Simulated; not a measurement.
# Cu (P2/m): SCF with some post-processing, by script

Aim: an SCF with some post-processing, for Cu (P2/m), run from a script.

Program: an electronic-structure code through its Python package. Level of theory: DFT PBEsol, plane waves, PAW. These are calculated values, not measurements.

**1. Starting point**

It takes space group P2/m (No. 10, monoclinic). Conventional cell: a = 11.570 Å, b = 2.238 Å, c = 22.224 Å, α = 90.00°, β = 101.93°, γ = 90.00°. Cu (site symmetry 2/m) is surrounded by 2 Cu at 2.24 Å.

The script holds or builds the structure itself.

**2. The script**

cu_survey.py reads:

```python
'''Electronic structure of Cu, looked at from several sides.'''

from collections import Counter
from pathlib import Path
import logging
import sys
import warnings

import dft as az
from ase.data import atomic_numbers
import numpy as np
from pymatgen.analysis.ewald import EwaldSummation
from pymatgen.core import Structure
import spglib

logging.basicConfig(stream=sys.stdout, format='%(levelname)s %(message)s')
log = logging.getLogger('run')
log.setLevel(logging.INFO)

warnings.simplefilter('ignore', az.DeckWarning)

crystal = (
    az.Lattice.of((11.570254, 0.0, 0.0), (0.0, 2.238212, 0.0), (-4.595624, 0.0, 21.743388))
    .atom('Cu', (0.5, 0.5, 0.5))
)

calc = crystal.calculation()
calc = calc.occupations('gaussian').functional(az.Functional.PBESOL)
calc = calc.kpoints(2, 10, 1)
calc = calc.basis(550).compute(density=True, potential=True, output_files={'volumetric_format': ['xsf', 'npy']}, density_of_states={'energy_step': 0.1})
calc = calc.cutoff_correction(756)
try:
    out = calc.run(threads=1, backend='cpu')
except az.NonConvergedError as error:
    sys.exit(f'no convergence: {error}')
except az.RefusalError as error:
    sys.exit(f'input refused: {error}')
rep = out.report

for key in ('converged', 'n_iterations', 'n_electrons', 'n_kpoints', 'n_pw', 'n_symmetry_ops', 'free_energy_ev', 'fermi_energy_ev'):
    log.info(f'{key:18s} {rep[key]}')

folder = Path(out.write_results('volumes'))
print(sorted(path.name for path in folder.iterdir()))
head = (folder / 'rho.xsf').read_text().split('BEGIN_BLOCK')[0]
print(head)

spg_cell = (out.lattice.cell_ang, [s.position_frac for s in out.lattice.sites], [atomic_numbers[s.symbol] for s in out.lattice.sites])
# the group found depends on the tolerance
for tolerance in (1e-5, 1e-3, 1e-1):
    log.info(f'symprec {tolerance:g} A: {spglib.get_spacegroup(spg_cell, symprec=tolerance)}')
print('operations used by the run:', rep['n_symmetry_ops'])

# estimate of what a larger basis would gain, without a second SCF
estimate = rep.get('cutoff_correction')
if estimate:
    log.info('towards {} eV the energy would change by {:.2f} meV/atom'.format(estimate['reference_ecutwfc_ev'], 1000 * estimate['energy_ev'] / len(out.lattice.sites)))

final = Structure(out.lattice.cell_ang, [s.symbol for s in out.lattice.sites], [s.position_frac for s in out.lattice.sites])
# shortest distances, periodic images included
for index, site in enumerate(final):
    near = final.get_neighbors(site, 4.5)
    edge = 1.15 * min(n.nn_distance for n in near)
    shell = Counter((round(n.nn_distance, 2), n.specie.symbol) for n in near if n.nn_distance < edge)
    print(f'{index:2d} {site.specie.symbol:2s}', ', '.join(f'{count} {symbol} at {d:.2f}' for (d, symbol), count in sorted(shell.items())))

# check the ion-ion term with an independent Ewald sum
ions = final.copy()
ions.add_oxidation_state_by_site([rep['n_electrons'] / len(ions)] * len(ions))
log.info(f'Ewald sum by pymatgen {EwaldSummation(ions).total_energy:.4f} eV, by the run {rep["components"]["e_ewald"]:.4f} eV')

dos = out.density_of_states()
energy = np.asarray(dos.energies_ev) - dos.fermi_ev
states, count = np.asarray(dos.spin_summed_g_bin_mean_per_ev), np.asarray(dos.spin_summed_integrated)
g_fermi = float(np.interp(0.0, energy, states))
log.info(f'g(E_F) = {g_fermi:.3f} states/eV per cell')
# Sommerfeld coefficient of bare band electrons: pi^2 k_B^2 g / 3
gamma = np.pi ** 2 / 3 * 8.617333e-5 ** 2 * g_fermi * 96485.33e3 / len(out.lattice.sites)
log.info(f'bare Sommerfeld coefficient {gamma:.2f} mJ/(mol of atoms K^2)')
for low, high in ((-10, -6), (-6, -3), (-3, 0), (0, 3)):
    log.info(f'states between {low} and {high} eV: {np.interp(high, energy, count) - np.interp(low, energy, count):.3f}')
```

**3. Launch**

On the command line:

```console
python cu_survey.py
```

Standard output:

```text
RunWarning: The output density's exchange-correlation potential varies sharply where the density is thin. Do not read a vacuum level from v_tot or v_xc, or from such a field of the output density. On a cell that repeats whose density bears no net charge and no dipole along the vacuum's axis use v_es (v_loc + v_h of [...]
INFO converged          True
INFO n_iterations       8
INFO n_electrons        19.0
INFO n_kpoints          12
INFO n_pw               16565
INFO n_symmetry_ops     4
INFO free_energy_ev     -6586.37232280142
INFO fermi_energy_ev    -4.505377305724978
['dos.tsv', 'fields.json', 'rho.npy', 'rho.xsf', 'rho_z.tsv', 'v_es.npy', 'v_es.xsf', 'v_es_of_output_density.npy', 'v_es_of_output_density.xsf', 'v_tot.npy', 'v_tot_of_output_density.npy', 'v_tot_of_output_density.xsf', 'v_z.tsv']
CRYSTAL
PRIMVEC
   11.570254    0.000000    0.000000
    0.000000    2.238212    0.000000
   -4.595624    0.000000   21.743388
PRIMCOORD
    1    1
   29    3.487315    1.119106   10.871694

INFO symprec 1e-05 A: P2/m (10)
INFO symprec 0.001 A: P2/m (10)
INFO symprec 0.1 A: P2/m (10)
operations used by the run: 4
INFO towards 756.0 eV the energy would change by -0.21 meV/atom
 0 Cu 2 Cu at 2.24
INFO Ewald sum by pymatgen 1562.8459 eV, by the run 1562.8459 eV
INFO g(E_F) = 0.413 states/eV per cell
INFO bare Sommerfeld coefficient 0.97 mJ/(mol of atoms K^2)
INFO states between -10 and -6 eV: 0.000
INFO states between -6 and -3 eV: 0.555
INFO states between -3 and 0 eV: 10.580
INFO states between 0 and 3 eV: 1.371
```

(Warnings from the package without file and line, shortened.)

It took 13 s on 1 thread of Arm Neoverse V1, shared host; peak memory 0.78 GiB.

Lines on the test bed's own set-up are left out of the output.

**4. Size and end state of the run**

From the engine's report, whether the script printed it or not:

```csv
item,value
SCF cycles in all,8
k-points solved,12
plane waves,16565
bands,14
valence electrons,19
free energy (eV),-6586.37232
Fermi level (eV),-4.505
```

**5. The density of states that the run wrote**

From dos.tsv among the run's results, states per cell in windows of 2 eV from the Fermi level (on a coarse mesh the curve is spiky, and it ends where the bands solved end):

```csv
from,to,states
-10,-8,0.00
-8,-6,0.00
-6,-4,0.00
-4,-2,1.07
-2,0,10.05
0,2,0.43
2,4,1.91
4,6,2.39
6,8,2.29
```

**6. Density on the grid**

Density in a lattice plane of the grid's cell (edges 11.57 and 22.22 Å, at 0.500 of the third edge), which holds Cu. It is the smooth density of the valence electrons, not physical close to the nuclei.

Ten even steps from ' ' (0.00 e/Å³) to '@' (70.44 e/Å³):
```
                        
                        
                        
                        
                        
                        
                        
                        
                        
            @@          
                        
                        
                        
                        
                        
                        
                        
                        
                        
                        
```
Columns run along the first of these edges and rows up along the second, over one cell in 12 and 20 even steps from the bottom left corner. Atoms in the plane (fractional): Cu at (0.50, 0.50).

**7. What came out**

```
       quantity          value
    free energy  -6586.3723 eV
gap on the mesh           none
```

In words: The mesh shows no gap. Caveats:
- The cell holds an odd number of electrons and is run without spin, so a magnetic state may lie lower.
- The cell holds layers, chains or clusters in vacuum, no bulk phase.
- For a metal this k-point mesh is coarse: on a finer one energies can move by several to tens of meV an atom and pressures by half a GPa or more, differences at one mesh by less.
- Only differences from the Fermi energy are physical; the zero of the scale is a convention.
- This isn't the structure that Cu takes at ambient conditions.
- The computed bands are complete only to about 5.1 eV above the Fermi level; beyond that the density of states is undercounted.
